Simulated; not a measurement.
# C₄H₉NSeSi: a spread of methods and bases, part 2 of 2

Gaussian basis; the settings change from run to run.

## 7. PBE-QIDH/aug-cc-pVTZ

Set apart from the defaults: charge +1, multiplicity 2.

Contents of in.yaml:

```yaml
crystal:
  periodic: [false, false, false]
  atoms:
    - {symbol: C, position_ang: [-0.714187, -1.669566, -0.774506]}
    - {symbol: C, position_ang: [-0.141954, -0.827509, 0.086331]}
    - {symbol: Si, position_ang: [1.672394, -1.009578, 0.530111]}
    - {symbol: C, position_ang: [-0.929378, 0.285816, 0.726273]}
    - {symbol: C, position_ang: [-0.523779, 1.660450, 0.247912]}
    - {symbol: N, position_ang: [-0.307090, 1.749687, -1.060371]}
    - {symbol: Se, position_ang: [-0.389749, 3.064379, 1.357569]}
    - {symbol: H, position_ang: [-0.160117, -2.475124, -1.245866]}
    - {symbol: H, position_ang: [-1.771017, -1.596946, -1.026662]}
    - {symbol: H, position_ang: [2.229605, -2.159007, -0.228868]}
    - {symbol: H, position_ang: [1.807546, -1.252436, 1.990048]}
    - {symbol: H, position_ang: [2.419912, 0.227994, 0.187392]}
    - {symbol: H, position_ang: [-1.996714, 0.167262, 0.498882]}
    - {symbol: H, position_ang: [-0.828787, 0.272721, 1.811684]}
    - {symbol: H, position_ang: [-0.042146, 2.635561, -1.456850]}
    - {symbol: H, position_ang: [-0.324560, 0.926296, -1.643080]}
basis:
  gaussian: {orbitals: aug-cc-pVTZ}
total_charge: 1
magnetization: {spin_polarized: true, initial_magnetization: 1}
hamiltonian: {xc: {name: PBE-QIDH}}
output: {forces: true}
```

The run is started by

```console
dft run in.yaml --threads 2 --pin off --events-out ev --progress --plain --max-ram 32768MiB --backend cuda --devices 0, --max-vram 18GiB
```

What it wrote:

```text
Functional definition: PBE-QIDH
  name "PBE-QIDH"
  cite "Brémond, Sancho-García, Pérez-Jiménez & Adamo, J. Chem. Phys. 141, 031101 (2014) doi:10.1063/1.4890314"
  cite "Perdew, Burke & Ernzerhof, Phys. Rev. Lett. 77, 3865 (1996) doi:10.1103/PhysRevLett.77.3865"
  parameter a = 3^(-1/3)
  parameter c = 1/3
  exchange = (1 - a)*pbe_x + a*exact_x
  correlation = (1 - c)*pbe_c + c*(mp2_os + mp2_ss)
3115 factors; integrals over basis functions are off by at most 1.4e-3 eV
mean field evaluation 1: about -78947.6067 eV, gradient 5.8e1 eV
mean field evaluation 2: about -78947.7759 eV, gradient 5.7e1 eV
mean field evaluation 4: about -78963.5693 eV, gradient 1.3e1 eV
mean field evaluation 8: about -78964.7615 eV, gradient 1.3e0 eV
mean field evaluation 16: about -78964.7813 eV, gradient 3.4e-2 eV
mean field evaluation 32: about -78964.7815 eV, gradient 8.1e-4 eV
mean field evaluation 64: about -78964.7256 eV, gradient 7.2e-1 eV
mean field -78964.78145624 eV, -2901.9021942657 hartree, gradient 8.6e-6 eV, S^2 0.760000; 6 other end points of the search recorded, 0 dependent functions left out
19 core orbitals not correlated: weight in the atoms' cores, before any rotation towards them, 1.000 or more for the frozen orbitals, at most 0.000 for the correlated occupied ones
reference -78964.78147606 eV, -2901.9021949939 hartree; 25, 24 occupied and 502, 503 virtual orbitals, 3115 factors
second order -36.61993098 eV of doubles, -0.00000000 eV of singles
the calculation of the forces begins
Total energy: -78976.98811972 eV, -2902.3507808745 hartree
Atom 0 at    -0.714187    -1.669566    -0.774506 Å, force    -0.315261     0.068352    -0.094032 eV/Å
Atom 1 at    -0.141954    -0.827509     0.086331 Å, force     0.304281     0.245035    -0.141463 eV/Å
Atom 2 at     1.672394    -1.009578     0.530111 Å, force     0.523106    -0.463341     0.113078 eV/Å
Atom 3 at    -0.929378     0.285816     0.726273 Å, force    -0.191704     0.133900     0.521594 eV/Å
Atom 4 at    -0.523779     1.660450     0.247912 Å, force    -0.011456    -1.301998    -2.617067 eV/Å
Atom 5 at    -0.307090     1.749687    -1.060371 Å, force    -0.034604     0.715265     1.745852 eV/Å
Atom 6 at    -0.389749     3.064379     1.357569 Å, force    -0.009647     0.361835     0.489524 eV/Å
Atom 7 at    -0.160117    -2.475124    -1.245866 Å, force    -0.072154     0.146738     0.149155 eV/Å
Atom 8 at    -1.771017    -1.596946    -1.026662 Å, force     0.159927    -0.041368     0.021977 eV/Å
Atom 9 at     2.229605    -2.159007    -0.228868 Å, force    -0.128546     0.176547     0.047709 eV/Å
Atom 10 at     1.807546    -1.252436     1.990048 Å, force    -0.097842     0.107204    -0.110739 eV/Å
Atom 11 at     2.419912     0.227994     0.187392 Å, force    -0.153245     0.046190     0.004837 eV/Å
Atom 12 at    -1.996714     0.167262     0.498882 Å, force     0.122160     0.204682     0.054945 eV/Å
Atom 13 at    -0.828787     0.272721     1.811684 Å, force    -0.061483    -0.143246    -0.009359 eV/Å
Atom 14 at    -0.042146     2.635561    -1.456850 Å, force    -0.000466    -0.133492    -0.283901 eV/Å
Atom 15 at    -0.324560     0.926296    -1.643080 Å, force    -0.033068    -0.122304     0.107890 eV/Å
Dipole moment:    -0.358823     0.314605    -0.564879 e Å
```

It took 86 s on 1 × H100 (card shared with other runs) with 2 threads of AMD EPYC 7R13, shared host; peak host memory 6 GiB.

Largest force 2.923 eV/Å, ⟨S²⟩ 0.760.

## 8. BHLYP/def2-TZVP

Set apart from the defaults: D3(BJ) with three-body dispersion, relativity set to none.

in.yaml, as its differences from that of step 7:

```diff
@@ -20,6 +20,3 @@
 basis:
-  gaussian: {orbitals: aug-cc-pVTZ}
-total_charge: 1
-magnetization: {spin_polarized: true, initial_magnetization: 1}
-hamiltonian: {xc: {name: PBE-QIDH}}
-output: {forces: true}
+  gaussian: {orbitals: def2-TZVP}
+hamiltonian: {xc: {name: BHLYP}, dispersion: d3bjatm, pseudopotentials: {relativity: none}}
```

Same command.

What it wrote:

```text
Functional definition: BHLYP
  name "BHLYP"
  cite "Becke, J. Chem. Phys. 98, 1372 (1993) doi:10.1063/1.464304"
  cite "Becke, Phys. Rev. A 38, 3098 (1988) doi:10.1103/PhysRevA.38.3098"
  cite "Lee, Yang & Parr, Phys. Rev. B 37, 785 (1988) doi:10.1103/PhysRevB.37.785"
  parameter a = 0.5
  exchange = (1 - a)*b88_x + a*exact_x
  correlation = lyp_c
2192 factors; their error is unknown
mean field evaluation 1: about -79001.1769 eV, gradient 5.8e1 eV
mean field evaluation 2: about -79000.1999 eV, gradient 6.0e1 eV
mean field evaluation 4: about -79008.6696 eV, gradient 4.8e0 eV
mean field evaluation 8: about -79008.7173 eV, gradient 8.7e-2 eV
mean field evaluation 16: about -79009.6757 eV, gradient 4.4e-4 eV
mean field -79009.67571618 eV, -2903.5520278879 hartree, gradient 4.1e-5 eV, S^2 0.000000; 0 other end points of the search recorded, 0 dependent functions left out
reference -79009.67593342 eV, -2903.5520358714 hartree; 44, 44 occupied and 250, 250 virtual orbitals, 2192 factors
Total energy: -79010.35071400 eV, -2903.5768336001 hartree
```

Run time: 6 s. Hardware: 1 × H100 (card shared with other runs) with 2 threads of AMD EPYC 7R13, shared host; peak host memory 0.86 GiB.

## 9. HSE06/pcseg-2

This run has atoms shaken by 0.03 Å, D3(BJ) with three-body dispersion.

Contents of in.yaml:

```yaml
crystal:
  periodic: [false, false, false]
  atoms:
    - {symbol: C, position_ang: [-0.672821, -1.642423, -0.767060]}
    - {symbol: C, position_ang: [-0.117332, -0.762059, 0.082521]}
    - {symbol: Si, position_ang: [1.683193, -0.945612, 0.565869]}
    - {symbol: C, position_ang: [-0.950761, 0.285621, 0.747222]}
    - {symbol: C, position_ang: [-0.516971, 1.648641, 0.286681]}
    - {symbol: N, position_ang: [-0.272572, 1.814519, -1.068411]}
    - {symbol: Se, position_ang: [-0.349067, 3.076211, 1.358049]}
    - {symbol: H, position_ang: [-0.151618, -2.532057, -1.208817]}
    - {symbol: H, position_ang: [-1.733949, -1.618887, -1.059978]}
    - {symbol: H, position_ang: [2.235530, -2.164311, -0.222488]}
    - {symbol: H, position_ang: [1.786269, -1.283820, 1.982808]}
    - {symbol: H, position_ang: [2.405828, 0.262822, 0.190861]}
    - {symbol: H, position_ang: [-1.997897, 0.179525, 0.465012]}
    - {symbol: H, position_ang: [-0.844490, 0.275199, 1.820897]}
    - {symbol: H, position_ang: [-0.067641, 2.634209, -1.422901]}
    - {symbol: H, position_ang: [-0.300459, 0.923559, -1.606232]}
basis:
  gaussian: {orbitals: pcseg-2}
hamiltonian: {xc: {name: HSE06}, dispersion: d3bjatm}
```

Launched as before.

What it wrote:

```text
Functional definition: HSE06
  name "HSE06"
  cite "Heyd, Scuseria & Ernzerhof, J. Chem. Phys. 118, 8207 (2003) doi:10.1063/1.1564060"
  cite "Krukau, Vydrov, Izmaylov & Scuseria, J. Chem. Phys. 125, 224106 (2006) doi:10.1063/1.2404663"
  cite "Heyd & Scuseria, J. Chem. Phys. 120, 7274 (2004) doi:10.1063/1.1668634"
  cite "Ernzerhof & Perdew, J. Chem. Phys. 109, 3313 (1998) doi:10.1063/1.476928"
  cite "Perdew, Burke & Ernzerhof, Phys. Rev. Lett. 77, 3865 (1996) doi:10.1103/PhysRevLett.77.3865"
  parent pbe
  parameter a = 0.25
  parameter omega = 0.11/bohr
  # The whole range is PBE's own exchange, as in plane waves. The composition of these papers is wPBEh.
  exchange = pbe_x - a*pbe_x_sr(omega) + a*exact_x_sr(omega)
  correlation = pbe_c
1956 factors; their error is unknown
131 factors; integrals over basis functions are off by at most 4.3e-7 eV
mean field evaluation 1: about -78978.6531 eV, gradient 8.5e1 eV
mean field evaluation 2: about -78939.7903 eV, gradient 1.4e2 eV
mean field evaluation 4: about -78994.8302 eV, gradient 1.9e1 eV
mean field evaluation 8: about -78995.6812 eV, gradient 3.9e-1 eV
mean field evaluation 16: about -78995.9511 eV, gradient 1.8e-3 eV
mean field -78995.95108967 eV, -2903.0476571667 hartree, gradient 6.8e-5 eV, S^2 0.000000; 0 other end points of the search recorded, 0 dependent functions left out
reference -78995.95115279 eV, -2903.0476594860 hartree; 44, 44 occupied and 309, 309 virtual orbitals, 1956 factors
Total energy: -78996.30821076 eV, -2903.0607811244 hartree
```

Run time: 7.5 s. Hardware: 1 × H100 (card shared with other runs) with 2 threads of AMD EPYC 7R13, shared host; peak host memory 0.89 GiB.

## 10. wPBEh/cc-pVTZ

This run has atoms shaken by 0.08 Å, a grid of angular degree 11.

Contents of in.yaml:

```yaml
crystal:
  periodic: [false, false, false]
  atoms:
    - {symbol: C, position_ang: [-0.696453, -1.633205, -0.675485]}
    - {symbol: C, position_ang: [-0.086256, -0.902562, 0.014153]}
    - {symbol: Si, position_ang: [1.739433, -0.857833, 0.563661]}
    - {symbol: C, position_ang: [-0.855870, 0.097071, 0.875605]}
    - {symbol: C, position_ang: [-0.565262, 1.558322, 0.356816]}
    - {symbol: N, position_ang: [-0.243245, 1.779883, -0.904111]}
    - {symbol: Se, position_ang: [-0.419707, 3.069136, 1.487010]}
    - {symbol: H, position_ang: [-0.308019, -2.476304, -1.153783]}
    - {symbol: H, position_ang: [-1.941187, -1.585003, -0.972000]}
    - {symbol: H, position_ang: [2.142763, -1.986138, -0.235960]}
    - {symbol: H, position_ang: [1.802110, -1.093273, 2.215028]}
    - {symbol: H, position_ang: [2.416776, 0.319740, 0.364490]}
    - {symbol: H, position_ang: [-2.064779, 0.086657, 0.544567]}
    - {symbol: H, position_ang: [-0.877682, 0.265271, 1.884319]}
    - {symbol: H, position_ang: [-0.093782, 2.667075, -1.534794]}
    - {symbol: H, position_ang: [-0.408000, 0.871521, -1.550605]}
basis:
  gaussian: {orbitals: cc-pVTZ, final_grid: {core_spheres: 5, valence_spheres: 4, degree: 11}}
hamiltonian: {xc: {name: wPBEh}}
```

Same command.

What it wrote:

```text
Functional definition: wPBEh
  name "wPBEh"
  cite "Heyd, Scuseria & Ernzerhof, J. Chem. Phys. 118, 8207 (2003) doi:10.1063/1.1564060"
  cite "Krukau, Vydrov, Izmaylov & Scuseria, J. Chem. Phys. 125, 224106 (2006) doi:10.1063/1.2404663"
  cite "Heyd & Scuseria, J. Chem. Phys. 120, 7274 (2004) doi:10.1063/1.1668634"
  cite "Ernzerhof & Perdew, J. Chem. Phys. 109, 3313 (1998) doi:10.1063/1.476928"
  cite "Perdew, Burke & Ernzerhof, Phys. Rev. Lett. 77, 3865 (1996) doi:10.1103/PhysRevLett.77.3865"
  parent pbe
  parameter a = 0.25
  parameter omega = 0.11/bohr
  exchange = wpbe_x - a*pbe_x_sr(omega) + a*exact_x_sr(omega)
  correlation = pbe_c
2113 factors; their error is unknown
147 factors; integrals over basis functions are off by at most 4.2e-7 eV
mean field evaluation 1: about -78980.1470 eV, gradient 7.6e1 eV
mean field evaluation 2: about -78956.6689 eV, gradient 1.2e2 eV
mean field evaluation 4: about -78992.5671 eV, gradient 1.6e1 eV
mean field evaluation 8: about -78993.2269 eV, gradient 1.6e0 eV
mean field evaluation 16: about -78993.6094 eV, gradient 1.6e-3 eV
mean field -78993.60936287 eV, -2902.9616002941 hartree, gradient 3.3e-5 eV, S^2 0.000000; 0 other end points of the search recorded, 0 dependent functions left out
reference -78993.60939793 eV, -2902.9616015823 hartree; 44, 44 occupied and 309, 309 virtual orbitals, 2113 factors
Total energy: -78993.60939793 eV, -2902.9616015823 hartree
```

It took 7 s on 1 × H100 (card shared with other runs) with 2 threads of AMD EPYC 7R13, shared host; peak host memory 0.88 GiB.

## 11. All runs side by side

| level | charge | multiplicity | geometry | functions | energy (eV) | time |
| --- | --- | --- | --- | --- | --- | --- |
| wB97X-V/ANO-RCC-VTZP | 0 | 1 | relaxed | 353 | -79796.037 | 22 s |
| PBE-QIDH/STO-3G | -1 | 2 | shaken, point charge | 61 | -78064.828 | 11 s |
| CAM-B3LYP/def2-mTZVP | 0 | 1 | relaxed | 180 | -79013.053 | 11 s |
| BHLYP/aug-cc-pVTZ | 0 | 1 | shaken | 546 | -79002.627 | 59 s |
| r2SCANh/STO-3G | 0 | 1 | relaxed | 61 | -78121.957 | 6 s |
| PBE-QIDH/aug-cc-pVTZ | 1 | 2 | relaxed | 546 | -78976.988 | 86 s |
| BHLYP/def2-TZVP | 0 | 1 | relaxed | 294 | -79010.351 | 6 s |
| HSE06/pcseg-2 | 0 | 1 | shaken | 353 | -78996.308 | 7.5 s |
| wPBEh/cc-pVTZ | 0 | 1 | shaken | 353 | -78993.609 | 7 s |

## 12. Summary of results

What follows sums up all 2 parts.

| quantity | value |
| --- | --- |
| runs | 9 |
| quickest | r2SCANh/STO-3G, 6 s |
| slowest | PBE-QIDH/aug-cc-pVTZ, 86 s |
| spread of total energies, same state and geometry | 1674.1 eV |
| dipole, same state and geometry | 4.43 to 4.96 D |

What this shows: PBE-QIDH/aug-cc-pVTZ took 14 times as long as r2SCANh/STO-3G. The jobs differ in tasks and options as well as level. The totals spread over 1674 eV; they can't be compared across methods or bases. Some of these runs are scalar-relativistic and others not, which shifts the totals of all-electron atoms past neon by several eV an atom and more; core potentials, where a basis has them, take the core out of the total altogether. At the PBE0-D4/def2-TZVP geometry and in the same state, the sound runs without point charges leave forces up to 4.61 eV/Å (r2SCANh/STO-3G), against 29.3 eV/Å where the atoms were moved.
